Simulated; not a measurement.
**C₈H₁₈O: a spread of methods and bases**

Aim: run C₈H₁₈O under a spread of inputs, and see what each costs and gives.

Computed with an electronic-structure code, Gaussian basis. Level: the settings change from run to run.

## 1. The molecule

An earlier PBE0-D4 in a triple-zeta def2 set relaxation fixed the geometry.

SMILES `CCCCOCCCC`, 27 atoms, charge 0, spin multiplicity 1.

Atoms are counted from 1 here; the program's logs count them from 0.

Bond lengths: C1–C2 1.519 Å, C1–H10 1.094 Å, C1–H11 1.092 Å, C1–H12 1.093 Å, C2–C3 1.520 Å, C2–H13 1.096 Å, C2–H14 1.096 Å, C3–C4 1.517 Å, C3–H15 1.096 Å, C3–H16 1.095 Å, C4–O5 1.409 Å, C4–H17 1.095 Å, C4–H18 1.100 Å, O5–C6 1.409 Å, C6–C7 1.517 Å, C6–H19 1.095 Å, C6–H20 1.100 Å, C7–C8 1.520 Å and more. Angles: C2–C1–H10 111.1°, C2–C1–H11 111.6°, C2–C1–H12 111.1°, H10–C1–H11 107.7°, H10–C1–H12 107.5°, H11–C1–H12 107.7°, C1–C2–C3 112.9°, C1–C2–H13 109.5°, C1–C2–H14 109.5°, C3–C2–H13 109.3°, C3–C2–H14 109.4°, H13–C2–H14 105.9°, C2–C3–C4 112.4°, C2–C3–H15 109.5°, C2–C3–H16 110.1°, C4–C3–H15 109.7°, C4–C3–H16 108.5°, H15–C3–H16 106.5° and more.

Geometry (Å):

```xyz
27
charge 0, multiplicity 1
C    -3.3654   -2.1104   -1.9641
C    -2.0822   -1.3118   -2.1145
C    -1.9058   -0.2648   -1.0273
C    -0.6312    0.5399   -1.2004
O    -0.4708    1.5316   -0.2127
C     0.1341    1.0775    0.9759
C     1.6499    1.0974    0.9118
C     2.2910    0.6328    2.2089
C     3.8088    0.6679    2.1643
H    -3.3913   -2.6363   -1.0056
H    -3.4702   -2.8562   -2.7554
H    -4.2415   -1.4573   -2.0038
H    -2.0683   -0.8217   -3.0951
H    -1.2232   -1.9931   -2.1060
H    -1.9036   -0.7536   -0.0462
H    -2.7557    0.4261   -1.0279
H    -0.6527    1.0631   -2.1615
H     0.2387   -0.1328   -1.2235
H    -0.2105    1.7455    1.7715
H    -0.2188    0.0679    1.2328
H     1.9742    2.1164    0.6747
H     1.9929    0.4624    0.0867
H     1.9339    1.2599    3.0343
H     1.9542   -0.3854    2.4366
H     4.1729    1.6809    1.9723
H     4.2468    0.3297    3.1061
H     4.1938    0.0244    1.3682
```

## 2. B97/6-31G

The input, in.yaml:

```yaml
crystal:
  periodic: [false, false, false]
  atoms:
    - {symbol: C, position_ang: [-3.365419, -2.110390, -1.964112]}
    - {symbol: C, position_ang: [-2.082236, -1.311844, -2.114518]}
    - {symbol: C, position_ang: [-1.905849, -0.264809, -1.027348]}
    - {symbol: C, position_ang: [-0.631189, 0.539912, -1.200374]}
    - {symbol: O, position_ang: [-0.470768, 1.531566, -0.212659]}
    - {symbol: C, position_ang: [0.134078, 1.077461, 0.975888]}
    - {symbol: C, position_ang: [1.649915, 1.097422, 0.911757]}
    - {symbol: C, position_ang: [2.290986, 0.632844, 2.208880]}
    - {symbol: C, position_ang: [3.808761, 0.667856, 2.164264]}
    - {symbol: H, position_ang: [-3.391297, -2.636302, -1.005611]}
    - {symbol: H, position_ang: [-3.470215, -2.856159, -2.755402]}
    - {symbol: H, position_ang: [-4.241491, -1.457280, -2.003837]}
    - {symbol: H, position_ang: [-2.068253, -0.821697, -3.095124]}
    - {symbol: H, position_ang: [-1.223230, -1.993117, -2.105974]}
    - {symbol: H, position_ang: [-1.903555, -0.753620, -0.046235]}
    - {symbol: H, position_ang: [-2.755672, 0.426123, -1.027906]}
    - {symbol: H, position_ang: [-0.652681, 1.063135, -2.161496]}
    - {symbol: H, position_ang: [0.238673, -0.132753, -1.223535]}
    - {symbol: H, position_ang: [-0.210475, 1.745472, 1.771515]}
    - {symbol: H, position_ang: [-0.218770, 0.067921, 1.232806]}
    - {symbol: H, position_ang: [1.974228, 2.116356, 0.674725]}
    - {symbol: H, position_ang: [1.992923, 0.462419, 0.086748]}
    - {symbol: H, position_ang: [1.933900, 1.259898, 3.034302]}
    - {symbol: H, position_ang: [1.954215, -0.385409, 2.436582]}
    - {symbol: H, position_ang: [4.172862, 1.680880, 1.972307]}
    - {symbol: H, position_ang: [4.246796, 0.329737, 3.106120]}
    - {symbol: H, position_ang: [4.193763, 0.024369, 1.368225]}
basis:
  gaussian: {orbitals: 6-31G}
hamiltonian: {xc: {name: B97}}
```

On the command line:

```bash
> dft run in.yaml --threads 5 --pin off --events-out ev --progress --plain --max-ram 66560MiB --backend cpu
```

The log of the run:

```text
Functional definition: B97
  name "B97"
  cite "Becke, J. Chem. Phys. 107, 8554 (1997) doi:10.1063/1.475007"
  parameter cx = 0.1943
  parameter cx0 = 0.8094
  parameter cx1 = 0.5073
  parameter cx2 = 0.7481
  parameter css0 = 0.1737
  parameter css1 = 2.3487
  parameter css2 = -2.4868
  parameter cos0 = 0.9454
  parameter cos1 = 0.7471
  parameter cos2 = -4.5961
  exchange = spin_sum(e_x_unif_s*poly(b97_u_x, cx0, cx1, cx2)) + cx*exact_x
  correlation = spin_sum(e_c_pw_same_spin*poly(b97_u_same, css0, css1, css2))
      + integral(e_c_pw_opposite_spin*poly(b97_u_opposite, cos0, cos1, cos2))
1667 factors; integrals over basis functions are off by at most 1.8e-4 eV
mean field evaluation 1: about -10618.1535 eV, gradient 7.0e1 eV
mean field evaluation 2: about -10614.9472 eV, gradient 7.8e1 eV
mean field evaluation 4: about -10630.0951 eV, gradient 3.3e0 eV
mean field evaluation 8: about -10630.5841 eV, gradient 2.3e-1 eV
mean field evaluation 16: about -10630.5842 eV, gradient 2.7e-5 eV
mean field -10630.58423365 eV, -390.6667649179 hartree, gradient 2.7e-5 eV, S^2 0.000000; 0 other end points of the search recorded, 0 dependent functions left out
reference -10630.58425934 eV, -390.6667658618 hartree; 37, 37 occupied and 80, 80 virtual orbitals, 1667 factors
Total energy: -10630.58425934 eV, -390.6667658618 hartree
```

Wall time 7.5 s (5 threads of AMD EPYC 7R13, shared host).

## 3. RPBE/def2-mTZVPP

Options: charge +1, multiplicity 2, the search for lower states set to light.

in.yaml, as its differences from that of step 2:

```diff
@@ -31,3 +31,6 @@
 basis:
-  gaussian: {orbitals: 6-31G}
-hamiltonian: {xc: {name: B97}}
+  gaussian: {orbitals: def2-mTZVPP}
+total_charge: 1
+magnetization: {spin_polarized: true, initial_magnetization: 1}
+hamiltonian: {xc: {name: RPBE}}
+scf: {lower_state_search: light}
```

Launched as before.

The log of the run:

```text
Functional definition: RPBE
  name "RPBE"
  cite "Hammer, Hansen & Nørskov, Phys. Rev. B 59, 7413 (1999) doi:10.1103/PhysRevB.59.7413"
  cite "Perdew, Burke & Ernzerhof, Phys. Rev. Lett. 77, 3865 (1996) doi:10.1103/PhysRevLett.77.3865"
  parameter kappa = 0.804
  parameter beta = 0.06672455060314922
  exchange = rpbe_x(kappa = kappa, mu = beta*pi^2/3)
  correlation = pbe_c(beta = beta)
2667 factors; their error is unknown
mean field evaluation 1: about -10600.1842 eV, gradient 8.2e1 eV
mean field evaluation 2: about -10544.9052 eV, gradient 1.3e2 eV
mean field evaluation 4: about -10626.5416 eV, gradient 3.2e1 eV
mean field evaluation 8: about -10632.1931 eV, gradient 1.9e0 eV
mean field evaluation 16: about -10632.1453 eV, gradient 5.6e-2 eV
mean field evaluation 32: about -10628.9193 eV, gradient 1.9e1 eV
mean field -10632.14526699 eV, -390.7241318350 hartree, gradient 2.2e-5 eV, S^2 0.751581; 6 other end points of the search recorded, 0 dependent functions left out
reference -10632.14532004 eV, -390.7241337845 hartree; 37, 36 occupied and 229, 230 virtual orbitals, 2667 factors
Total energy: -10632.14532004 eV, -390.7241337845 hartree
```

Run time: 21 s. Hardware: 5 threads of AMD EPYC 7R13, shared host.

⟨S²⟩ 0.752.

## 4. B3LYP/aug-pcseg-2

Set apart from the defaults: coordinates scaled by 1.25, D4 dispersion.

The input, in.yaml:

```yaml
crystal:
  periodic: [false, false, false]
  atoms:
    - {symbol: C, position_ang: [-4.206774, -2.637987, -2.455140]}
    - {symbol: C, position_ang: [-2.602795, -1.639805, -2.643148]}
    - {symbol: C, position_ang: [-2.382311, -0.331012, -1.284185]}
    - {symbol: C, position_ang: [-0.788986, 0.674890, -1.500468]}
    - {symbol: O, position_ang: [-0.588460, 1.914458, -0.265823]}
    - {symbol: C, position_ang: [0.167597, 1.346826, 1.219860]}
    - {symbol: C, position_ang: [2.062393, 1.371778, 1.139697]}
    - {symbol: C, position_ang: [2.863732, 0.791055, 2.761100]}
    - {symbol: C, position_ang: [4.760951, 0.834820, 2.705330]}
    - {symbol: H, position_ang: [-4.239121, -3.295377, -1.257013]}
    - {symbol: H, position_ang: [-4.337769, -3.570199, -3.444252]}
    - {symbol: H, position_ang: [-5.301864, -1.821600, -2.504796]}
    - {symbol: H, position_ang: [-2.585316, -1.027121, -3.868905]}
    - {symbol: H, position_ang: [-1.529037, -2.491396, -2.632467]}
    - {symbol: H, position_ang: [-2.379444, -0.942025, -0.057794]}
    - {symbol: H, position_ang: [-3.444590, 0.532654, -1.284882]}
    - {symbol: H, position_ang: [-0.815851, 1.328919, -2.701870]}
    - {symbol: H, position_ang: [0.298342, -0.165941, -1.529419]}
    - {symbol: H, position_ang: [-0.263094, 2.181839, 2.214394]}
    - {symbol: H, position_ang: [-0.273462, 0.084902, 1.541007]}
    - {symbol: H, position_ang: [2.467784, 2.645445, 0.843406]}
    - {symbol: H, position_ang: [2.491154, 0.578024, 0.108434]}
    - {symbol: H, position_ang: [2.417375, 1.574873, 3.792878]}
    - {symbol: H, position_ang: [2.442769, -0.481761, 3.045728]}
    - {symbol: H, position_ang: [5.216078, 2.101100, 2.465384]}
    - {symbol: H, position_ang: [5.308495, 0.412171, 3.882650]}
    - {symbol: H, position_ang: [5.242204, 0.030461, 1.710281]}
basis:
  gaussian: {orbitals: aug-pcseg-2}
hamiltonian: {xc: {name: B3LYP}, dispersion: d4}
```

On the command line:

```bash
> dft run in.yaml --threads 5 --pin off --events-out ev --progress --plain --max-ram 66560MiB --backend cuda --devices 0, --max-vram 37GiB
```

The log of the run (excerpt; [...] marks lines left out):

```text
Functional definition: B3LYP
  name "B3LYP"
  cite "Stephens, Devlin, Chabalowski & Frisch, J. Phys. Chem. 98, 11623 (1994) doi:10.1021/j100096a001"
  cite "Becke, Phys. Rev. A 38, 3098 (1988) doi:10.1103/PhysRevA.38.3098"
  cite "Lee, Yang & Parr, Phys. Rev. B 37, 785 (1988) doi:10.1103/PhysRevB.37.785"
  cite "Vosko, Wilk & Nusair, Can. J. Phys. 58, 1200 (1980) doi:10.1139/p80-159"
[...]
2929 factors; their error is unknown
[...]
mean field -10618.13178388 eV, -390.2091458294 hartree, gradient 2.9e-5 eV, S^2 0.000000; 0 other end points of the search recorded, 0 dependent functions left out
reference -10618.13238315 eV, -390.2091678520 hartree; 37, 37 occupied and 791, 791 virtual orbitals, 2929 factors
Total energy: -10618.91306132 eV, -390.2378572459 hartree
```

Wall time 13 s (1 × H100 (card shared with other runs) with 5 threads of AMD EPYC 7R13, shared host).

## 5. BHLYP/STO-3G

This run has atoms shaken by 0.03 Å, finite nuclei, high accuracy.

The input, in.yaml:

```yaml
crystal:
  periodic: [false, false, false]
  atoms:
    - {symbol: C, position_ang: [-3.329679, -2.086204, -1.964762]}
    - {symbol: C, position_ang: [-2.046008, -1.263821, -2.071034]}
    - {symbol: C, position_ang: [-1.948746, -0.298081, -1.036999]}
    - {symbol: C, position_ang: [-0.655981, 0.504647, -1.200138]}
    - {symbol: O, position_ang: [-0.454091, 1.496532, -0.158432]}
    - {symbol: C, position_ang: [0.150521, 1.128416, 1.021546]}
    - {symbol: C, position_ang: [1.689915, 1.090970, 0.956492]}
    - {symbol: C, position_ang: [2.310790, 0.626989, 2.221264]}
    - {symbol: C, position_ang: [3.805317, 0.686161, 2.186283]}
    - {symbol: H, position_ang: [-3.362432, -2.693079, -1.032451]}
    - {symbol: H, position_ang: [-3.466479, -2.840741, -2.769543]}
    - {symbol: H, position_ang: [-4.281630, -1.460791, -2.012916]}
    - {symbol: H, position_ang: [-2.069020, -0.829261, -3.091367]}
    - {symbol: H, position_ang: [-1.180845, -1.984028, -2.127740]}
    - {symbol: H, position_ang: [-1.924726, -0.805532, -0.082628]}
    - {symbol: H, position_ang: [-2.740802, 0.446238, -1.069187]}
    - {symbol: H, position_ang: [-0.679246, 1.054369, -2.141354]}
    - {symbol: H, position_ang: [0.228590, -0.078483, -1.261228]}
    - {symbol: H, position_ang: [-0.192873, 1.776856, 1.782183]}
    - {symbol: H, position_ang: [-0.171066, 0.090102, 1.197287]}
    - {symbol: H, position_ang: [1.993668, 2.115280, 0.682283]}
    - {symbol: H, position_ang: [2.028666, 0.455481, 0.101484]}
    - {symbol: H, position_ang: [1.982621, 1.277085, 3.036336]}
    - {symbol: H, position_ang: [2.007368, -0.393288, 2.474326]}
    - {symbol: H, position_ang: [4.135441, 1.633448, 1.988312]}
    - {symbol: H, position_ang: [4.238749, 0.315081, 3.144863]}
    - {symbol: H, position_ang: [4.219861, 0.015568, 1.345213]}
basis:
  gaussian: {orbitals: STO-3G, nuclear_model: gaussian}
hamiltonian: {xc: {name: BHLYP}}
accuracy: high
output: {forces: true}
```

On the command line:

```bash
> dft run in.yaml --threads 5 --pin off --events-out ev --progress --plain --max-ram 66560MiB --backend cpu
```

The log of the run:

```text
Functional definition: BHLYP
  name "BHLYP"
  cite "Becke, J. Chem. Phys. 98, 1372 (1993) doi:10.1063/1.464304"
  cite "Becke, Phys. Rev. A 38, 3098 (1988) doi:10.1103/PhysRevA.38.3098"
  cite "Lee, Yang & Parr, Phys. Rev. B 37, 785 (1988) doi:10.1103/PhysRevB.37.785"
  parameter a = 0.5
  exchange = (1 - a)*b88_x + a*exact_x
  correlation = lyp_c
1457 factors; integrals over basis functions are off by at most 2.9e-8 eV
mean field evaluation 1: about -10498.3258 eV, gradient 2.0e1 eV
mean field evaluation 2: about -10499.2911 eV, gradient 1.2e1 eV
mean field evaluation 4: about -10499.7048 eV, gradient 2.3e-1 eV
mean field evaluation 8: about -10499.8974 eV, gradient 2.4e-3 eV
mean field evaluation 16: about -10499.8974 eV, gradient 1.1e-7 eV
mean field -10499.89741621 eV, -385.8641129595 hartree, gradient 3.4e-8 eV, S^2 0.000000; 0 other end points of the search recorded, 0 dependent functions left out
the calculation of the forces begins
reference -10499.89745389 eV, -385.8641143444 hartree; 37, 37 occupied and 26, 26 virtual orbitals, 1457 factors
Total energy: -10499.89745389 eV, -385.8641143444 hartree
Atom 0 at    -3.329679    -2.086204    -1.964762 Å, force    -2.782592    -1.373115     0.131319 eV/Å
Atom 1 at    -2.046008    -1.263821    -2.071034 Å, force    -0.221176    -4.558231    -5.630405 eV/Å
Atom 2 at    -1.948746    -0.298081    -1.036999 Å, force     1.364977     3.264617     3.061783 eV/Å
Atom 3 at    -0.655981     0.504647    -1.200138 Å, force     0.776578     1.599646     1.390995 eV/Å
Atom 4 at    -0.454091     1.496532    -0.158432 Å, force    -2.204879     3.312304    -3.386665 eV/Å
Atom 5 at     0.150521     1.128416     1.021546 Å, force     1.056969    -4.553413    -0.453123 eV/Å
Atom 6 at     1.689915     1.090970     0.956492 Å, force    -0.087169     1.039277    -3.012167 eV/Å
Atom 7 at     2.310790     0.626989     2.221264 Å, force    -0.353106    -0.326746     2.120021 eV/Å
Atom 8 at     3.805317     0.686161     2.186283 Å, force     1.888253    -5.081514    -0.498405 eV/Å
Atom 9 at    -3.362432    -2.693079    -1.032451 Å, force     0.046876     0.781473    -0.423514 eV/Å
Atom 10 at    -3.466479    -2.840741    -2.769543 Å, force     0.598355     0.702349     0.240953 eV/Å
Atom 11 at    -4.281630    -1.460791    -2.012916 Å, force     1.733952    -0.655798     0.331558 eV/Å
Atom 12 at    -2.069020    -0.829261    -3.091367 Å, force     0.149648     0.302906     0.684314 eV/Å
Atom 13 at    -1.180845    -1.984028    -2.127740 Å, force    -0.826245     0.928218     0.596959 eV/Å
Atom 14 at    -1.924726    -0.805532    -0.082628 Å, force    -0.301050     0.055768     0.666656 eV/Å
Atom 15 at    -2.740802     0.446238    -1.069187 Å, force    -0.528983    -0.235885     0.220418 eV/Å
Atom 16 at    -0.679246     1.054369    -2.141354 Å, force    -0.319376     0.408905    -0.274088 eV/Å
Atom 17 at     0.228590    -0.078483    -1.261228 Å, force     1.173745    -1.772061    -0.121508 eV/Å
Atom 18 at    -0.192873     1.776856     1.782183 Å, force    -0.557460     1.168597     1.570425 eV/Å
Atom 19 at    -0.171066     0.090102     1.197287 Å, force    -0.039110    -0.089704     1.239354 eV/Å
Atom 20 at     1.993668     2.115280     0.682283 Å, force     0.317502    -0.317911     0.395147 eV/Å
Atom 21 at     2.028666     0.455481     0.101484 Å, force    -0.498857     0.369027     0.765912 eV/Å
Atom 22 at     1.982621     1.277085     3.036336 Å, force    -0.234119    -0.087217     0.138790 eV/Å
Atom 23 at     2.007368    -0.393288     2.474326 Å, force    -0.240971     0.050068    -0.121675 eV/Å
Atom 24 at     4.135441     1.633448     1.988312 Å, force     1.207329     3.368533    -0.452723 eV/Å
Atom 25 at     4.238749     0.315081     3.144863 Å, force    -0.301014     0.480837    -0.855067 eV/Å
Atom 26 at     4.219861     0.015568     1.345213 Å, force    -0.818079     1.219071     1.674737 eV/Å
Dipole moment:     0.055950    -0.239497    -0.001000 e Å
```

It took 6 s on 5 threads of AMD EPYC 7R13, shared host.

Largest force 7.248 eV/Å, dipole 1.18 D.

## 6. B2PLYP/6-31++G**

This run has coordinates scaled by 0.92.

The input, in.yaml:

```yaml
crystal:
  periodic: [false, false, false]
  atoms:
    - {symbol: C, position_ang: [-3.096186, -1.941559, -1.806983]}
    - {symbol: C, position_ang: [-1.915657, -1.206896, -1.945357]}
    - {symbol: C, position_ang: [-1.753381, -0.243625, -0.945160]}
    - {symbol: C, position_ang: [-0.580694, 0.496719, -1.104344]}
    - {symbol: O, position_ang: [-0.433107, 1.409041, -0.195646]}
    - {symbol: C, position_ang: [0.123352, 0.991264, 0.897817]}
    - {symbol: C, position_ang: [1.517921, 1.009628, 0.838817]}
    - {symbol: C, position_ang: [2.107707, 0.582216, 2.032170]}
    - {symbol: C, position_ang: [3.504060, 0.614427, 1.991123]}
    - {symbol: H, position_ang: [-3.119993, -2.425398, -0.925162]}
    - {symbol: H, position_ang: [-3.192598, -2.627666, -2.534970]}
    - {symbol: H, position_ang: [-3.902172, -1.340698, -1.843530]}
    - {symbol: H, position_ang: [-1.902792, -0.755961, -2.847514]}
    - {symbol: H, position_ang: [-1.125372, -1.833667, -1.937496]}
    - {symbol: H, position_ang: [-1.751271, -0.693330, -0.042537]}
    - {symbol: H, position_ang: [-2.535218, 0.392033, -0.945673]}
    - {symbol: H, position_ang: [-0.600467, 0.978085, -1.988576]}
    - {symbol: H, position_ang: [0.219579, -0.122133, -1.125652]}
    - {symbol: H, position_ang: [-0.193637, 1.605834, 1.629794]}
    - {symbol: H, position_ang: [-0.201268, 0.062488, 1.134181]}
    - {symbol: H, position_ang: [1.816289, 1.947048, 0.620747]}
    - {symbol: H, position_ang: [1.833490, 0.425425, 0.079808]}
    - {symbol: H, position_ang: [1.779188, 1.159107, 2.791558]}
    - {symbol: H, position_ang: [1.797878, -0.354576, 2.241656]}
    - {symbol: H, position_ang: [3.839033, 1.546409, 1.814522]}
    - {symbol: H, position_ang: [3.907052, 0.303358, 2.857631]}
    - {symbol: H, position_ang: [3.858262, 0.022419, 1.258767]}
basis:
  gaussian: {orbitals: "6-31++G**"}
hamiltonian: {xc: {name: B2PLYP}}
output: {forces: true}
```

Launched as before.

The log of the run (excerpt; [...] marks lines left out):

```text
Functional definition: B2PLYP
  name "B2PLYP"
  cite "Grimme, J. Chem. Phys. 124, 034108 (2006) doi:10.1063/1.2148954"
  cite "Becke, Phys. Rev. A 38, 3098 (1988) doi:10.1103/PhysRevA.38.3098"
  cite "Lee, Yang & Parr, Phys. Rev. B 37, 785 (1988) doi:10.1103/PhysRevB.37.785"
[...]
2497 factors; integrals over basis functions are off by at most 1.5e-3 eV
[...]
mean field -10608.22642116 eV, -389.8451304634 hartree, gradient 3.1e-6 eV, S^2 0.000000; 0 other end points of the search recorded, 0 dependent functions left out
9 core orbitals not correlated: weight in the atoms' cores, before any rotation towards them, 1.000 or more for the frozen orbitals, at most 0.000 for the correlated occupied ones
reference -10608.22673442 eV, -389.8451419757 hartree; 28, 28 occupied and 242, 242 virtual orbitals, 2497 factors
second order -43.92602363 eV of doubles, -0.00000000 eV of singles
[...]
Atom 17 at     0.219579    -0.122133    -1.125652 Å, force     3.052534    -2.394931    -0.293735 eV/Å
Atom 18 at    -0.193637     1.605834     1.629794 Å, force    -1.173180     2.211947     3.115056 eV/Å
Atom 19 at    -0.201268     0.062488     1.134181 Å, force    -1.235507    -3.517085     1.115263 eV/Å
Atom 20 at     1.816289     1.947048     0.620747 Å, force     1.163930     3.583925    -0.914241 eV/Å
Atom 21 at     1.833490     0.425425     0.079808 Å, force     1.265286    -2.137795    -2.917936 eV/Å
Atom 22 at     1.779188     1.159107     2.791558 Å, force    -1.311144     2.122381     2.961383 eV/Å
Atom 23 at     1.797878    -0.354576     2.241656 Å, force    -1.234637    -3.559392     0.904199 eV/Å
Atom 24 at     3.839033     1.546409     1.814522 Å, force     1.410587     3.557167    -0.672048 eV/Å
Atom 25 at     3.907052     0.303358     2.857631 Å, force     1.731017    -1.183574     3.305889 eV/Å
Atom 26 at     3.858262     0.022419     1.258767 Å, force     1.484361    -2.257679    -2.790416 eV/Å
Dipole moment:     0.074617    -0.242718     0.033719 e Å
```

Wall time 45 s (5 threads of AMD EPYC 7R13, shared host).

Largest force 6.611 eV/Å, dipole 1.23 D.

[end of part 1 of 2]
